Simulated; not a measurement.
**HgPt: an energy map of one atom**

The task, for HgPt: map the energy of atom 2 (Pt) over a plane.

Program: an electronic-structure code. Level of theory: DFT PBEsol, scalar-relativistic, plane waves, PAW. These are calculated values, not measurements.

## Step 1: The structure to begin with

It takes space group P4/mmm (No. 123, tetragonal). The conventional cell has a = 2.971 Å, b = 2.971 Å, c = 3.825 Å, α = 90.00°, β = 90.00°, γ = 90.00°. Around Hg (site symmetry 4/mmm) lie 8 Pt at 2.84 Å and 4 Hg at 2.97 Å. Pt (site symmetry 4/mmm) is surrounded by 8 Hg at 2.84 Å and 4 Pt at 2.97 Å.

Structure file:

```
CELL_PARAMETERS angstrom
2.97100 0.00000 0.00000
0.00000 2.97100 0.00000
0.00000 0.00000 3.82500
ATOMIC_POSITIONS crystal
Hg 0.00000 0.00000 0.00000
Pt 0.50000 0.50000 0.50000
```

No relaxation comes first: the listed cell is the starting point.

## Step 2: Zero of the scan

Contents of input.yaml:

```yaml
crystal:
  lattice:
    - [2.971, 0.0, 0.0]
    - [0.0, 2.971, 0.0]
    - [0.0, 0.0, 3.825]
  atoms:
    - { symbol: Hg, position: [0.0, 0.0, 0.0] }
    - { symbol: Pt, position: [0.5, 0.5, 0.5] }
basis:
  ecutwfc: 420
kpoints:
  mp_grid: { grid: [16, 16, 12] }
hamiltonian:
  xc: pbesol
scf:
  occupations: { method: gaussian, width: 0.15 }
output:
  forces: true
  stress: true
  eigenvalues: true
  write_density: true
  write_potential: true
  elf: true
  volumetric_format: npy
```

Run with:

```console
dft run input.yaml --threads 1 --pin off --max-ram 2560MiB --backend cpu --events-out ev --progress --plain --runs-dir out
```

What it wrote, cut to the lines that bear on the results:

```text
Warning: RAYON_NUM_THREADS=1 ignored (pool sized by the plan → 1); use --threads N
[...]
Pseudopotentials: kind: paw
Pseudopotential: Hg, paw, valence charge 20, recommended cutoff 420 eV (normal), Hg.paw
Pseudopotential: Pt, paw, valence charge 18, recommended cutoff 420 eV (normal), Pt.paw
Functional definition: PBEsol
[...]
Crystal: 2 atoms, lattice volume = 33.763 Å³
Basis set: ecut = 420 eV, 633 PW (Γ), exchange–correlation on 40×40×54 points (8 copies of the dense FFT grid, shifted against one another)
Bands: 23, of which v1, the nominal top of the filled ones, is band 19 counted from 1 (18 counted from 0)
Symmetry: 16 space group operations
Space group: P4/mmm (ITA 123), of the structure as read, at distance tolerance 3.2e-5 Å
k-points: 315 of 3072
[...]
SCF iter   1: F=—  HF=-26051.901585 eV  |F-HF|=—  |Δ(HF+E_count)|=         —  Δρ=9.50e-3  dr2=3.69e-2  ethr=1.77e-3  ⟨swp⟩=4.9  Hψ=26822  notcnv=0
[...]
SCF iter   7: F=-26051.894161 eV  HF=-26051.894161 eV  |F-HF|=3.00e-9  |Δ(HF+E_count)|=   2.65e-8  Δρ=5.60e-6  dr2=9.33e-9  ethr=2.63e-10  ⟨swp⟩=7.8  Hψ=41214  notcnv=0
the search or the solves at the SCF's close seem to have found levels that the self-consistency loop had missed (the run counts 2). By its estimate they hold under 1e-12 electrons; where the run keeps them, the occupations were computed again with them
[...]
SCF converged after 7 iterations
Free energy (F): -26051.894161 eV
[...]
E sigma→0 (E₀):  -26051.891022 eV
Entropy (-TS):   -0.006277 eV (-3.138 meV/atom)
Fermi energy:    21.220621 eV
[...]
--- Forces (eV/Å), atoms counted from 1 ---
  atom   1  Hg     0.00000000     0.00000000     0.00000000
  atom   2  Pt     0.00000000    -0.00000000     0.00000000
[...]
--- Stress (GPa, compression-positive) ---
        2.785281       0.000000       0.000000
        0.000000       2.785281       0.000000
        0.000000       0.000000       3.550551
  P = ⅓ Tr σ = 3.0404 GPa (30.404 kbar)
--- Band table (eV; the first three rows and the last of 315) ---
  k-point 0: bands = ["-94.0327", "-76.7748", "-42.4169", "-42.4169", "-42.4132", "-31.0120", "-30.9335", "-30.9335", "10.5061", "12.4091", "12.5884", "14.1306", "14.1306", "14.7876", "17.2548", "18.1790", "20.0211", "20.0211", "20.2837", "22.7151", "27.9741", "29.4561", "29.4561"]
[...]
```

It took 16 s on 1 thread of AMD EPYC 7R43 (Zen 3), shared host; peak memory 0.52 GiB.

Density in a lattice plane of the grid's cell (edges 2.97 and 3.83 Å, at 0.000 of the third edge), which holds Hg.

Values in e/Å³, 12 rows by 10 columns:
```
12.52  9.46  4.29  1.19  0.34  0.23  0.34  1.19  4.29  9.46
 5.24  3.90  1.66  0.58  0.26  0.20  0.26  0.58  1.66  3.90
 0.96  0.76  0.48  0.29  0.21  0.20  0.21  0.29  0.48  0.76
 0.28  0.27  0.23  0.22  0.22  0.22  0.22  0.22  0.23  0.27
 0.14  0.15  0.17  0.20  0.24  0.26  0.24  0.20  0.17  0.15
 0.12  0.13  0.16  0.21  0.26  0.28  0.26  0.21  0.16  0.13
 0.14  0.15  0.17  0.20  0.24  0.26  0.24  0.20  0.17  0.15
 0.28  0.27  0.23  0.22  0.22  0.22  0.22  0.22  0.23  0.27
 0.96  0.76  0.48  0.29  0.21  0.20  0.21  0.29  0.48  0.76
 5.24  3.90  1.66  0.58  0.26  0.20  0.26  0.58  1.66  3.90
12.52  9.46  4.29  1.19  0.34  0.23  0.34  1.19  4.29  9.46
17.34 13.00  6.00  1.65  0.38  0.25  0.38  1.65  6.00 13.00
```
Columns run along the first of these edges and rows up along the second, over one cell in 10 and 12 even steps from the bottom left corner. Atoms in the plane (fractional): Hg at (0.00, 0.00).

ELF in the same plane.

Values, 12 rows by 10 columns:
```
0.63 0.56 0.48 0.35 0.21 0.18 0.21 0.35 0.48 0.56
0.50 0.47 0.39 0.27 0.21 0.19 0.21 0.27 0.39 0.47
0.35 0.32 0.25 0.22 0.22 0.22 0.22 0.22 0.25 0.32
0.21 0.21 0.21 0.22 0.23 0.24 0.23 0.22 0.21 0.21
0.15 0.16 0.18 0.22 0.25 0.26 0.25 0.22 0.18 0.16
0.12 0.14 0.18 0.22 0.26 0.28 0.26 0.22 0.18 0.14
0.15 0.16 0.18 0.22 0.25 0.26 0.25 0.22 0.18 0.16
0.21 0.21 0.21 0.22 0.23 0.24 0.23 0.22 0.21 0.21
0.35 0.32 0.25 0.22 0.22 0.22 0.22 0.22 0.25 0.32
0.50 0.47 0.39 0.27 0.21 0.19 0.21 0.27 0.39 0.47
0.63 0.56 0.48 0.35 0.21 0.18 0.21 0.35 0.48 0.56
0.78 0.64 0.51 0.39 0.23 0.17 0.23 0.39 0.51 0.64
```
Columns run along the first of these edges and rows up along the second, over one cell in 10 and 12 even steps from the bottom left corner. Atoms in the plane (fractional): Hg at (0.00, 0.00).

Both are smooth fields of the valence electrons: close to the nuclei they are not physical.

Reference values: F = -26051.8942 eV; pressure 3.04 GPa; largest force 0.000 eV/Å; gap on the mesh none (metal).

## Step 3: The scan: an energy map of one atom

Atom 2 (Pt) is moved by p along (1.000, 0.000, 0.000) and q along (0.000, 1.000, 0.000) (Å), all else fixed; its images in the other cells move with it. Points alike by symmetry are run once.

## Step 4: p = -0.200, q = -0.200

input.yaml, as its differences from that of step 2:

```diff
@@ -7,3 +7,3 @@
     - { symbol: Hg, position: [0.0, 0.0, 0.0] }
-    - { symbol: Pt, position: [0.5, 0.5, 0.5] }
+    - { symbol: Pt, position: [0.4326825985, 0.4326825985, 0.5] }
 basis:
@@ -20,5 +20 @@
   eigenvalues: true
-  write_density: true
-  write_potential: true
-  elf: true
-  volumetric_format: npy
```

Run with:

```console
dft run input.yaml --threads 1 --pin off --max-ram 2560MiB --backend cpu --events-out ev --progress --plain --runs-dir out
```

What it wrote, cut to the lines that bear on the results:

```text
Warning: RAYON_NUM_THREADS=1 ignored (pool sized by the plan → 1); use --threads N
[...]
Pseudopotentials: kind: paw
Pseudopotential: Hg, paw, valence charge 20, recommended cutoff 420 eV (normal), Hg.paw
Pseudopotential: Pt, paw, valence charge 18, recommended cutoff 420 eV (normal), Pt.paw
Functional definition: PBEsol
[...]
Crystal: 2 atoms, lattice volume = 33.763 Å³
Basis set: ecut = 420 eV, 633 PW (Γ), exchange–correlation on 40×40×54 points (8 copies of the dense FFT grid, shifted against one another)
Bands: 23, of which v1, the nominal top of the filled ones, is band 19 counted from 1 (18 counted from 0)
Symmetry: 4 space group operations
Space group: Amm2 (ITA 38), of the structure as read, at distance tolerance 3.2e-5 Å
k-points: 511 of 3072 (time reversal used)
[...]
SCF iter   1: F=—  HF=-26051.714754 eV  |F-HF|=—  |Δ(HF+E_count)|=         —  Δρ=9.08e-3  dr2=3.28e-2  ethr=1.77e-3  ⟨swp⟩=5.0  Hψ=43566  notcnv=0
[...]
SCF iter   7: F=-26051.708444 eV  HF=-26051.708444 eV  |F-HF|=3.27e-9  |Δ(HF+E_count)|=   2.57e-8  Δρ=5.55e-6  dr2=9.49e-9  ethr=2.63e-10  ⟨swp⟩=4.8  Hψ=42313  notcnv=0
[...]
SCF converged after 7 iterations
Free energy (F): -26051.708444 eV
[...]
E sigma→0 (E₀):  -26051.705221 eV
Entropy (-TS):   -0.006446 eV (-3.223 meV/atom)
Fermi energy:    21.189843 eV
[...]
--- Forces (eV/Å), atoms counted from 1 ---
  atom   1  Hg    -0.98676325    -0.98676325     0.00000000
  atom   2  Pt     0.98676129     0.98676129     0.00000000
[...]
--- Stress (GPa, compression-positive) ---
        5.449425       3.047851       0.000000
        3.047851       5.449425       0.000000
        0.000000       0.000000      11.569420
  P = ⅓ Tr σ = 7.4894 GPa (74.894 kbar)
--- Band table (eV; the first three rows and the last of 511) ---
  k-point 0: bands = ["-94.0445", "-76.7770", "-42.4376", "-42.4352", "-42.4223", "-31.0381", "-30.9430", "-30.9247", "10.4984", "12.4107", "12.5380", "13.9824", "14.1927", "14.7831", "17.1405", "18.0881", "19.8110", "20.0465", "20.2347", "22.7616", "27.9566", "29.7963", "29.8214"]
[...]
```

Wall time 29 s (1 thread of AMD EPYC 7R43 (Zen 3), shared host); peak memory 0.68 GiB.

## Step 5: p = -0.200, q = 0.000

input.yaml, as its differences from that of step 4:

```diff
@@ -7,3 +7,3 @@
     - { symbol: Hg, position: [0.0, 0.0, 0.0] }
-    - { symbol: Pt, position: [0.4326825985, 0.4326825985, 0.5] }
+    - { symbol: Pt, position: [0.4326825985, 0.5, 0.5] }
 basis:
```

Run with:

```console
dft run input.yaml --threads 1 --pin off --max-ram 2560MiB --backend cpu --events-out ev --progress --plain --runs-dir out
```

What it wrote, cut to the lines that bear on the results:

```text
[...]
SCF converged after 7 iterations
Free energy (F): -26051.808285 eV
[...]
E sigma→0 (E₀):  -26051.805037 eV
Entropy (-TS):   -0.006495 eV (-3.248 meV/atom)
Fermi energy:    21.202722 eV
[...]
--- Forces (eV/Å), atoms counted from 1 ---
  atom   1  Hg    -0.84729251     0.00000000     0.00000000
  atom   2  Pt     0.84729032     0.00000000     0.00000000
[...]
--- Stress (GPa, compression-positive) ---
        2.978557       0.000000       0.000000
        0.000000       5.290813       0.000000
        0.000000       0.000000       7.314493
  P = ⅓ Tr σ = 5.1946 GPa (51.946 kbar)
--- Band table (eV; the first three rows and the last of 567) ---
  k-point 0: bands = ["-94.0379", "-76.7758", "-42.4239", "-42.4230", "-42.4218", "-31.0245", "-30.9400", "-30.9274", "10.5020", "12.4037", "12.5702", "14.0557", "14.1631", "14.7896", "17.1917", "18.1418", "19.8995", "20.0522", "20.2533", "22.7383", "27.9648", "29.4714", "29.7923"]
[...]
```

Run time: 41 s. Hardware: 1 thread of AMD EPYC 7R43 (Zen 3), shared host; peak memory 0.71 GiB.

## Step 6: p = -0.200, q = -0.100

input.yaml, as its differences from that of step 5:

```diff
@@ -7,3 +7,3 @@
     - { symbol: Hg, position: [0.0, 0.0, 0.0] }
-    - { symbol: Pt, position: [0.4326825985, 0.5, 0.5] }
+    - { symbol: Pt, position: [0.4326825985, 0.4663412992, 0.5] }
 basis:
```

Run with:

```console
dft run input.yaml --threads 1 --pin off --max-ram 2560MiB --backend cpu --events-out ev --progress --plain --runs-dir out
```

What it wrote, cut to the lines that bear on the results:

```text
Warning: RAYON_NUM_THREADS=1 ignored (pool sized by the plan → 1); use --threads N
[...]
Pseudopotentials: kind: paw
Pseudopotential: Hg, paw, valence charge 20, recommended cutoff 420 eV (normal), Hg.paw
Pseudopotential: Pt, paw, valence charge 18, recommended cutoff 420 eV (normal), Pt.paw
Functional definition: PBEsol
[...]
Crystal: 2 atoms, lattice volume = 33.763 Å³
Basis set: ecut = 420 eV, 633 PW (Γ), exchange–correlation on 40×40×54 points (8 copies of the dense FFT grid, shifted against one another)
Bands: 23, of which v1, the nominal top of the filled ones, is band 19 counted from 1 (18 counted from 0)
Symmetry: 2 space group operations
Space group: Pm (ITA 6), of the structure as read, at distance tolerance 3.2e-5 Å
k-points: 910 of 3072 (time reversal used)
[...]
SCF iter   1: F=—  HF=-26051.789745 eV  |F-HF|=—  |Δ(HF+E_count)|=         —  Δρ=9.22e-3  dr2=3.40e-2  ethr=1.77e-3  ⟨swp⟩=4.9  Hψ=77504  notcnv=0
[...]
SCF iter   7: F=-26051.783109 eV  HF=-26051.783109 eV  |F-HF|=3.00e-9  |Δ(HF+E_count)|=   2.54e-8  Δρ=5.51e-6  dr2=9.18e-9  ethr=2.63e-10  ⟨swp⟩=4.8  Hψ=75353  notcnv=0
[...]
SCF converged after 7 iterations
Free energy (F): -26051.783109 eV
[...]
E sigma→0 (E₀):  -26051.779878 eV
Entropy (-TS):   -0.006464 eV (-3.232 meV/atom)
Fermi energy:    21.199415 eV
[...]
--- Forces (eV/Å), atoms counted from 1 ---
  atom   1  Hg    -0.88212561    -0.50208383     0.00000000
  atom   2  Pt     0.88212356     0.50208283     0.00000000
[...]
--- Stress (GPa, compression-positive) ---
        3.600545       1.536852       0.000000
        1.536852       5.337822       0.000000
        0.000000       0.000000       8.385691
  P = ⅓ Tr σ = 5.7747 GPa (57.747 kbar)
--- Band table (eV; the first three rows and the last of 910) ---
  k-point 0: bands = ["-94.0395", "-76.7760", "-42.4285", "-42.4260", "-42.4207", "-31.0278", "-30.9402", "-30.9270", "10.5011", "12.4065", "12.5611", "14.0370", "14.1711", "14.7880", "17.1795", "18.1267", "19.8807", "20.0463", "20.2486", "22.7444", "27.9623", "29.5571", "29.7967"]
[...]
```

Wall time 51 s (1 thread of AMD EPYC 7R43 (Zen 3), shared host); peak memory 0.92 GiB.

## Step 7: p = -0.100, q = 0.000

input.yaml, as its differences from that of step 6:

```diff
@@ -7,3 +7,3 @@
     - { symbol: Hg, position: [0.0, 0.0, 0.0] }
-    - { symbol: Pt, position: [0.4326825985, 0.4663412992, 0.5] }
+    - { symbol: Pt, position: [0.4663412992, 0.5, 0.5] }
 basis:
```

Run with:

```console
dft run input.yaml --threads 1 --pin off --max-ram 2560MiB --backend cpu --events-out ev --progress --plain --runs-dir out
```

What it wrote, cut to the lines that bear on the results:

```text
[...]
SCF converged after 7 iterations
Free energy (F): -26051.872486 eV
[...]
E sigma→0 (E₀):  -26051.869324 eV
Entropy (-TS):   -0.006324 eV (-3.162 meV/atom)
Fermi energy:    21.215868 eV
[...]
--- Forces (eV/Å), atoms counted from 1 ---
  atom   1  Hg    -0.43219387     0.00000000     0.00000000
  atom   2  Pt     0.43219254     0.00000000     0.00000000
[...]
--- Stress (GPa, compression-positive) ---
        2.840857       0.000000       0.000000
        0.000000       3.416286       0.000000
        0.000000       0.000000       4.493831
  P = ⅓ Tr σ = 3.5837 GPa (35.837 kbar)
--- Band table (eV; the first three rows and the last of 567) ---
  k-point 0: bands = ["-94.0339", "-76.7750", "-42.4186", "-42.4182", "-42.4156", "-31.0152", "-30.9352", "-30.9320", "10.5051", "12.4091", "12.5827", "14.1119", "14.1389", "14.7882", "17.2395", "18.1681", "19.9896", "20.0285", "20.2759", "22.7211", "27.9712", "29.4600", "29.5416"]
[...]
```

Wall time 42 s (1 thread of AMD EPYC 7R43 (Zen 3), shared host); peak memory 0.71 GiB.

## Step 8: At p = -0.100, q = -0.100

input.yaml, as its differences from that of step 7:

```diff
@@ -7,3 +7,3 @@
     - { symbol: Hg, position: [0.0, 0.0, 0.0] }
-    - { symbol: Pt, position: [0.4663412992, 0.5, 0.5] }
+    - { symbol: Pt, position: [0.4663412992, 0.4663412992, 0.5] }
 basis:
```

Run with:

```console
dft run input.yaml --threads 1 --pin off --max-ram 2560MiB --backend cpu --events-out ev --progress --plain --runs-dir out
```

What it wrote, cut to the lines that bear on the results:

```text
Warning: RAYON_NUM_THREADS=1 ignored (pool sized by the plan → 1); use --threads N
[...]
Pseudopotentials: kind: paw
Pseudopotential: Hg, paw, valence charge 20, recommended cutoff 420 eV (normal), Hg.paw
Pseudopotential: Pt, paw, valence charge 18, recommended cutoff 420 eV (normal), Pt.paw
Functional definition: PBEsol
[...]
Crystal: 2 atoms, lattice volume = 33.763 Å³
Basis set: ecut = 420 eV, 633 PW (Γ), exchange–correlation on 40×40×54 points (8 copies of the dense FFT grid, shifted against one another)
Bands: 23, of which v1, the nominal top of the filled ones, is band 19 counted from 1 (18 counted from 0)
Symmetry: 4 space group operations
Space group: Amm2 (ITA 38), of the structure as read, at distance tolerance 3.2e-5 Å
k-points: 511 of 3072 (time reversal used)
[...]
SCF iter   1: F=—  HF=-26051.856982 eV  |F-HF|=—  |Δ(HF+E_count)|=         —  Δρ=9.37e-3  dr2=3.56e-2  ethr=1.77e-3  ⟨swp⟩=4.9  Hψ=43453  notcnv=0
[...]
SCF iter   7: F=-26051.849929 eV  HF=-26051.849929 eV  |F-HF|=2.88e-9  |Δ(HF+E_count)|=   2.62e-8  Δρ=5.53e-6  dr2=9.15e-9  ethr=2.63e-10  ⟨swp⟩=4.7  Hψ=42202  notcnv=0
[...]
SCF converged after 7 iterations
Free energy (F): -26051.849929 eV
[...]
E sigma→0 (E₀):  -26051.846751 eV
Entropy (-TS):   -0.006356 eV (-3.178 meV/atom)
Fermi energy:    21.211514 eV
[...]
--- Forces (eV/Å), atoms counted from 1 ---
  atom   1  Hg    -0.44976635    -0.44976635     0.00000000
  atom   2  Pt     0.44976516     0.44976516     0.00000000
[...]
--- Stress (GPa, compression-positive) ---
        3.469920       0.779033       0.000000
        0.779033       3.469920       0.000000
        0.000000       0.000000       5.470361
  P = ⅓ Tr σ = 4.1367 GPa (41.367 kbar)
--- Band table (eV; the first three rows and the last of 511) ---
  k-point 0: bands = ["-94.0353", "-76.7753", "-42.4218", "-42.4181", "-42.4180", "-31.0183", "-30.9359", "-30.9313", "10.5042", "12.4098", "12.5761", "14.0929", "14.1475", "14.7882", "17.2250", "18.1561", "19.9664", "20.0277", "20.2688", "22.7271", "27.9685", "29.5422", "29.5489"]
[...]
```

Run time: 29 s. Hardware: 1 thread of AMD EPYC 7R43 (Zen 3), shared host; peak memory 0.68 GiB.

## Step 9: Results of the scan

Energy above the undisturbed cell in eV/cell; points alike by symmetry are filled in, and a dash was not computed:

| p \ q | -0.200 | -0.100 | 0.000 | 0.100 | 0.200 |
| --- | --- | --- | --- | --- | --- |
| -0.200 | 0.186 | 0.111 | 0.086 | 0.111 | 0.186 |
| -0.100 | 0.111 | 0.044 | 0.022 | 0.044 | 0.111 |
| 0.000 | 0.086 | 0.022 | 0.000 | 0.022 | 0.086 |
| 0.100 | 0.111 | 0.044 | 0.022 | 0.044 | 0.111 |
| 0.200 | 0.186 | 0.111 | 0.086 | 0.111 | 0.186 |

Pressure in GPa:

```
 p \ q  -0.200  -0.100  0.000  0.100  0.200
-0.200     7.5     5.8    5.2    5.8    7.5
-0.100     5.8     4.1    3.6    4.1    5.8
 0.000     5.2     3.6    3.0    3.6    5.2
 0.100     5.8     4.1    3.6    4.1    5.8
 0.200     7.5     5.8    5.2    5.8    7.5
```

## Step 10: Summary of results

| quantity | value |
| --- | --- |
| highest point | 0.186 eV/cell at (p, q) = (-0.200, -0.200) |
| lowest point away from the origin | 0.022 eV/cell at (-0.100, 0.000) |

The undisturbed cell is the lowest computed point. Spin-orbit coupling is left out for Hg, Pt.
